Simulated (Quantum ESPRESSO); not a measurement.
Input of a Quantum ESPRESSO 7.5 run:

pw.in

```
&CONTROL
  calculation = 'vc-relax'
  prefix = 'pwscf'
  outdir = './tmp'
  pseudo_dir = './pseudo'
  tprnfor = .true.
  tstress = .true.
  disk_io = 'low'
  nstep = 40
  forc_conv_thr = 0.0004
  etot_conv_thr = 1d-05
/
&SYSTEM
  ibrav = 0
  A = 4.38277394
  nat = 2
  ntyp = 2
  ecutwfc = 52
  ecutrho = 414
  nbnd = 27
  occupations = 'smearing'
  smearing = 'fd'
  degauss = 0.00367493
  nspin = 2
  starting_magnetization(1) = 0.04
  starting_magnetization(2) = 0.0556
/
&ELECTRONS
  conv_thr = 4d-10
  electron_maxstep = 120
  mixing_beta = 0.3
/
&IONS
  ion_dynamics = 'bfgs'
/
&CELL
  cell_dynamics = 'bfgs'
  press = 300
  press_conv_thr = 0.3
/
ATOMIC_SPECIES
Rh   102.9055 rh_pbesol_v1.4.uspp.F.UPF
Ni    58.6934 ni_pbesol_v1.4.uspp.F.UPF
CELL_PARAMETERS alat
   0.2998394072    0.1731123625    0.9381516069
  -0.2998394072    0.1731123625    0.9381516069
   0.0000000000   -0.3462247249    0.9381516069
ATOMIC_POSITIONS alat
Rh     0.0000000000    0.0000000000    1.4072274104
Ni     0.0000000000    0.0000000000    0.0000000000
K_POINTS automatic
8 8 8 0 0 0
```

Potentials or basis: GBRV 1.5 PBEsol.

Run with:

```sh
$ OMP_NUM_THREADS=1 mpirun -n 2 pw.x -nk 2 -in pw.in > pw.out
```

Question: Estimate the band gap on the k mesh.

Answer: None (metal or under the smearing width).

Question: Estimate the relaxed cell.

Answer: a = 4.256 Å, b = 4.256 Å, c = 4.256 Å, α = 34.57°, β = 34.57°, γ = 34.57°.

The path:
```tsv
step	energy change (eV)	largest force (eV/Å)	pressure (GPa)	volume (Å³)
1	0.0000	0.0000	-1.47	24.60
2	0.5390	0.0000	57.56	20.86
3	0.1407	0.0000	24.69	22.45
4	0.1869	0.0000	29.46	22.18
5	0.1925	0.0000	30.01	22.15
```

Caveat: the k mesh is coarse.

Timing: the PBEsol cell relaxation behind this (2 atoms in its input) needed 5.9 min of wall time on 2 MPI ranks of AMD EPYC 7R43 (Zen 3). The host was shared with other jobs, which can slow a run.
